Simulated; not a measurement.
# Molybdenum dichloride dioxide (MoCl2O2): single points with varied inputs, part 2 of 2

Gaussian basis; the settings change from run to run.

## Step 7: wB97X-V/x2c-TZVPPall

This run has a grid of angular degree 11.

Contents of in.yaml:

```yaml
crystal:
  periodic: [false, false, false]
  atoms:
    - {symbol: O, position_ang: [0.178188, -0.217299, 1.700268]}
    - {symbol: Mo, position_ang: [0.077576, -0.076575, 0.046328]}
    - {symbol: O, position_ang: [1.234144, -1.086671, -0.592030]}
    - {symbol: Cl, position_ang: [-1.953204, -0.731568, -0.640755]}
    - {symbol: Cl, position_ang: [0.513296, 2.038512, -0.555111]}
basis:
  gaussian: {orbitals: x2c-TZVPPall, final_grid: {core_spheres: 5, valence_spheres: 4, degree: 11}}
hamiltonian: {xc: {name: wB97X-V}}
```

Run with:

```
$ dft run in.yaml --threads 4 --pin off --events-out ev --progress --plain --max-ram 10444MiB
```

Standard output:

```text
Functional definition: wB97X-V
  name "wB97X-V"
  cite "Mardirossian & Head-Gordon, Phys. Chem. Chem. Phys. 16, 9904 (2014) doi:10.1039/C3CP54374A"
  cite "Becke, J. Chem. Phys. 107, 8554 (1997) doi:10.1063/1.475007"
  cite "Vydrov & Van Voorhis, J. Chem. Phys. 133, 244103 (2010) doi:10.1063/1.3521275"
  parameter omega = 0.3/bohr
  parameter cx = 0.167
  parameter cx1 = 0.603
  parameter cx2 = 1.194
  parameter css0 = 0.556
  parameter css1 = -0.257
  parameter cos0 = 1.219
  parameter cos1 = -1.850
  parameter b = 6.0
  parameter c = 0.01
  exchange = spin_sum(e_x_unif_sr(omega)*poly(b97_u_x, 1 - cx, cx1, cx2)) + cx*exact_x_sr(omega) + exact_x_lr(omega)
  correlation = spin_sum(e_c_pw_same_spin*poly(b97_u_same, css0, css1))
      + integral(e_c_pw_opposite_spin*poly(b97_u_opposite, cos0, cos1)) + vv10(b, c)
1500 factors; their error is unknown
210 factors; integrals over basis functions are off by at most 2.6e-4 eV
mean field evaluation 1: about -139365.2440 eV, gradient 9.3e1 eV
mean field evaluation 2: about -139238.6254 eV, gradient 3.1e2 eV
mean field evaluation 4: about -139379.8262 eV, gradient 6.1e0 eV
mean field evaluation 8: about -139379.9041 eV, gradient 7.7e-1 eV
mean field evaluation 16: about -139380.0534 eV, gradient 5.0e-4 eV
mean field -139380.05335931 eV, -5122.1224857612 hartree, gradient 5.0e-5 eV, S^2 0.000000; 0 other end points of the search recorded, 0 dependent functions left out
reference -139380.05335627 eV, -5122.1224856497 hartree; 46, 46 occupied and 179, 179 virtual orbitals, 1500 factors
Total energy: -139380.05335627 eV, -5122.1224856497 hartree
Relativity: scalar
```

It took 4.1 s on 4 threads of Intel Xeon Platinum 8488C, shared host; peak memory 0.74 GiB.

## Step 8: r2SCAN0/x2c-TZVPPall

This run has charge +1, multiplicity 2, finite nuclei, the search for lower states set to light.

Edit in.yaml of step 7 so:

```diff
@@ -9,3 +9,7 @@
 basis:
-  gaussian: {orbitals: x2c-TZVPPall, final_grid: {core_spheres: 5, valence_spheres: 4, degree: 11}}
-hamiltonian: {xc: {name: wB97X-V}}
+  gaussian: {orbitals: x2c-TZVPPall, nuclear_model: gaussian}
+total_charge: 1
+magnetization: {spin_polarized: true, initial_magnetization: 1}
+hamiltonian: {xc: {name: r2SCAN0}}
+scf: {lower_state_search: light}
+output: {forces: true}
```

Same command.

Standard output:

```text
Functional definition: r2SCAN0
  name "r2SCAN0"
  cite "Bursch, Neugebauer, Ehlert & Grimme, J. Chem. Phys. 156, 134105 (2022) doi:10.1063/5.0086040"
  cite "Furness, Kaplan, Ning, Perdew & Sun, J. Phys. Chem. Lett. 11, 8208 (2020) doi:10.1021/acs.jpclett.0c02405"
  cite "Furness, Kaplan, Ning, Perdew & Sun, J. Phys. Chem. Lett. 11, 9248 (2020) doi:10.1021/acs.jpclett.0c03077"
  parent r2scan
  parameter a = 0.25
  parameter k0 = 0.174
  parameter k1 = 0.065
  parameter a1 = 4.9479
  exchange = (1 - a)*r2scan_x(k0 = k0, k1 = k1, a1 = a1) + a*exact_x
  correlation = r2scan_c
1519 factors; their error is unknown
mean field evaluation 1: about -139351.5749 eV, gradient 7.7e1 eV
mean field evaluation 2: about -139039.1670 eV, gradient 2.5e2 eV
mean field evaluation 4: about -139355.1482 eV, gradient 6.3e1 eV
mean field evaluation 8: about -139373.7422 eV, gradient 1.0e0 eV
mean field evaluation 16: about -139373.9794 eV, gradient 2.2e-2 eV
mean field evaluation 32: about -139373.9392 eV, gradient 2.3e0 eV
mean field -139373.97944336 eV, -5121.8992734670 hartree, gradient 4.2e-5 eV, S^2 0.846240; 6 other end points of the search recorded, 0 dependent functions left out
the calculation of the forces begins
reference -139373.97945525 eV, -5121.8992739042 hartree; 46, 45 occupied and 179, 180 virtual orbitals, 1519 factors
Total energy: -139373.97945525 eV, -5121.8992739042 hartree
Relativity: scalar
Atom 0 at     0.178188    -0.217299     1.700268 Å, force     0.444835    -0.465368     2.240997 eV/Å
Atom 1 at     0.077576    -0.076575     0.046328 Å, force    -3.212825     2.940969    -2.595380 eV/Å
Atom 2 at     1.234144    -1.086671    -0.592030 Å, force     1.708273    -1.505541    -0.501682 eV/Å
Atom 3 at    -1.953204    -0.731568    -0.640755 Å, force     1.300016     0.379941     0.454774 eV/Å
Atom 4 at     0.513296     2.038512    -0.555111 Å, force    -0.240300    -1.350001     0.401291 eV/Å
Dipole moment:     0.027488    -0.025162     0.022205 e Å
```

It took 32 s on 4 threads of Intel Xeon Platinum 8488C, shared host; peak memory 1.3 GiB.

Largest force 5.070 eV/Å, ⟨S²⟩ 0.846.

## Step 9: SVWN5/ANO-RCC-VTZP

Options: multiplicity 3.

Edit in.yaml of step 8 so:

```diff
@@ -9,7 +9,5 @@
 basis:
-  gaussian: {orbitals: x2c-TZVPPall, nuclear_model: gaussian}
-total_charge: 1
-magnetization: {spin_polarized: true, initial_magnetization: 1}
-hamiltonian: {xc: {name: r2SCAN0}}
-scf: {lower_state_search: light}
+  gaussian: {orbitals: ANO-RCC-VTZP}
+magnetization: {spin_polarized: true, initial_magnetization: 2}
+hamiltonian: {xc: {name: SVWN5}}
 output: {forces: true}
```

The command is unchanged.

Standard output:

```text
Functional definition: SVWN5
  name "SVWN5"
  cite "Dirac, Proc. Camb. Phil. Soc. 26, 376 (1930) doi:10.1017/S0305004100016108"
  cite "Slater, Phys. Rev. 81, 385 (1951) doi:10.1103/PhysRev.81.385"
  cite "Vosko, Wilk & Nusair, Can. J. Phys. 58, 1200 (1980) doi:10.1139/p80-159"
  exchange = slater_x
  correlation = vwn5_c
1673 factors; their error is unknown
mean field evaluation 1: about -139129.7559 eV, gradient 7.2e1 eV
mean field evaluation 2: about -138780.0999 eV, gradient 2.3e2 eV
mean field evaluation 4: about -139112.6774 eV, gradient 9.4e1 eV
mean field evaluation 8: about -139148.1844 eV, gradient 1.6e1 eV
mean field evaluation 16: about -139149.5655 eV, gradient 5.2e0 eV
mean field evaluation 32: about -139149.8573 eV, gradient 1.2e-3 eV
mean field evaluation 64: about -139149.3569 eV, gradient 9.5e0 eV
mean field evaluation 96: about -139147.6097 eV, gradient 3.0e0 eV
mean field evaluation 128: about -139149.6938 eV, gradient 6.6e-1 eV
mean field evaluation 160: about -139145.3135 eV, gradient 1.9e1 eV
mean field evaluation 192: about -139148.7133 eV, gradient 9.8e-1 eV
mean field evaluation 224: about -139149.8481 eV, gradient 5.5e-1 eV
mean field -139149.85732983 eV, -5113.6629377105 hartree, gradient 1.9e-6 eV, S^2 2.003003; 20 other end points of the search recorded, 0 dependent functions left out
the calculation of the forces begins
reference -139149.85739203 eV, -5113.6629399960 hartree; 47, 45 occupied and 149, 151 virtual orbitals, 1673 factors
Total energy: -139149.85739203 eV, -5113.6629399960 hartree
Relativity: scalar
Atom 0 at     0.178188    -0.217299     1.700268 Å, force    -0.198098     0.132333     3.597232 eV/Å
Atom 1 at     0.077576    -0.076575     0.046328 Å, force    -1.211727     1.109225    -0.978870 eV/Å
Atom 2 at     1.234144    -1.086671    -0.592030 Å, force     2.275327    -2.033808    -1.919195 eV/Å
Atom 3 at    -1.953204    -0.731568    -0.640755 Å, force    -0.775240    -0.016284    -0.392955 eV/Å
Atom 4 at     0.513296     2.038512    -0.555111 Å, force    -0.090263     0.808535    -0.306212 eV/Å
Dipole moment:    -0.094771     0.086752    -0.076558 e Å
```

Run time: 34 s. Hardware: 4 threads of Intel Xeon Platinum 8488C, shared host; peak memory 0.97 GiB.

Largest force 3.605 eV/Å, dipole 0.72 D, ⟨S²⟩ 2.003.

## Step 10: revPBE0/def2-TZVPD

Options: coordinates scaled by 1.12, density fitting with def2-universal-jkfit.

Contents of in.yaml:

```yaml
crystal:
  periodic: [false, false, false]
  atoms:
    - {symbol: O, position_ang: [0.199570, -0.243375, 1.904300]}
    - {symbol: Mo, position_ang: [0.086885, -0.085764, 0.051887]}
    - {symbol: O, position_ang: [1.382241, -1.217071, -0.663074]}
    - {symbol: Cl, position_ang: [-2.187589, -0.819356, -0.717646]}
    - {symbol: Cl, position_ang: [0.574892, 2.283134, -0.621724]}
basis:
  gaussian: {orbitals: def2-TZVPD, fitting: {mean_field: def2-universal-jkfit}}
hamiltonian: {xc: {name: revPBE0}}
output: {forces: true}
```

Launched as before.

Standard output:

```text
Functional definition: revPBE0
  name "revPBE0"
  cite "Zhang & Yang, Phys. Rev. Lett. 80, 890 (1998) doi:10.1103/PhysRevLett.80.890"
  cite "Adamo & Barone, J. Chem. Phys. 110, 6158 (1999) doi:10.1063/1.478522"
  cite "Perdew, Burke & Ernzerhof, Phys. Rev. Lett. 77, 3865 (1996) doi:10.1103/PhysRevLett.77.3865"
  parameter a = 0.25
  parameter kappa = 1.245
  parameter beta = 0.06672455060314922
  exchange = (1 - a)*pbe_x(kappa = kappa, mu = beta*pi^2/3) + a*exact_x
  correlation = pbe_c(beta = beta)
665 factors; integrals over basis functions are off by at most 1.2e0 eV
mean field evaluation 1: about -30969.1927 eV, gradient 1.1e2 eV
mean field evaluation 2: about -30502.7768 eV, gradient 4.1e2 eV
mean field evaluation 4: about -30985.4045 eV, gradient 6.9e1 eV
mean field evaluation 8: about -30994.5136 eV, gradient 2.4e0 eV
mean field evaluation 16: about -30994.5264 eV, gradient 4.5e-4 eV
mean field -30994.52642127 eV, -1139.0278371372 hartree, gradient 2.5e-5 eV, S^2 0.000000; 0 other end points of the search recorded, 0 dependent functions left out
the calculation of the forces begins
reference -30994.52650154 eV, -1139.0278400871 hartree; 32, 32 occupied and 180, 180 virtual orbitals, 665 factors
Total energy: -30994.52650154 eV, -1139.0278400871 hartree
Atom 0 at     0.199570    -0.243375     1.904300 Å, force    -0.521701     0.703054    -7.714343 eV/Å
Atom 1 at     0.086885    -0.085764     0.051887 Å, force     3.700077    -3.387101     2.989047 eV/Å
Atom 2 at     1.382241    -1.217071    -0.663074 Å, force    -5.418467     4.734590     2.915708 eV/Å
Atom 3 at    -2.187589    -0.819356    -0.717646 Å, force     2.849845     0.917443     0.964860 eV/Å
Atom 4 at     0.574892     2.283134    -0.621724 Å, force    -0.609755    -2.967986     0.844728 eV/Å
Dipole moment:    -0.135187     0.123751    -0.109209 e Å
```

It took 3 s on 4 threads of Intel Xeon Platinum 8488C, shared host; peak memory 0.36 GiB.

Largest force 7.764 eV/Å, dipole 1.02 D.

## Step 11: The runs in one table

| level | charge | multiplicity | geometry | functions | energy (eV) | time |
| --- | --- | --- | --- | --- | --- | --- |
| HSE06/def2-TZVPD | 0 | 1 | shaken | 212 | -30989.413 | 5.5 s |
| BLYP/def2-SVP | 0 | 1 | relaxed | 95 | -30988.864 | 2 s |
| HSE06/def2-mTZVP | 0 | 1 | shaken | 125 | -30988.804 | 5 s |
| wB97X/def2-mTZVPP | 0 | 1 | relaxed | 135 | -31000.348 | 2.8 s |
| r2SCAN/def2-SVP | 0 | 1 | shaken | 95 | -30987.299 | 1.6 s |
| wB97X-V/x2c-TZVPPall | 0 | 1 | relaxed | 225 | -139380.053 | 4.1 s |
| r2SCAN0/x2c-TZVPPall | 1 | 2 | relaxed | 225 | -139373.979 | 32 s |
| SVWN5/ANO-RCC-VTZP | 0 | 3 | relaxed | 196 | -139149.857 | 34 s |
| revPBE0/def2-TZVPD | 0 | 1 | scaled | 212 | -30994.527 | 3 s |

## Step 12: What came out

The summary covers parts 1 to 2.

| quantity | value |
| --- | --- |
| runs | 9 |
| quickest | r2SCAN/def2-SVP, 1.6 s |
| slowest | SVWN5/ANO-RCC-VTZP, 34 s |
| spread of total energies, same state and geometry | 108391.2 eV |

What this shows: SVWN5/ANO-RCC-VTZP took 21 times as long as r2SCAN/def2-SVP. The jobs differ in tasks and options as well as level. The totals spread over 108391 eV; they can't be compared across methods or bases. Some of these runs are scalar-relativistic and others not, which shifts the totals of all-electron atoms past neon by eV; core potentials, where a basis has them, take the core out of the total altogether.
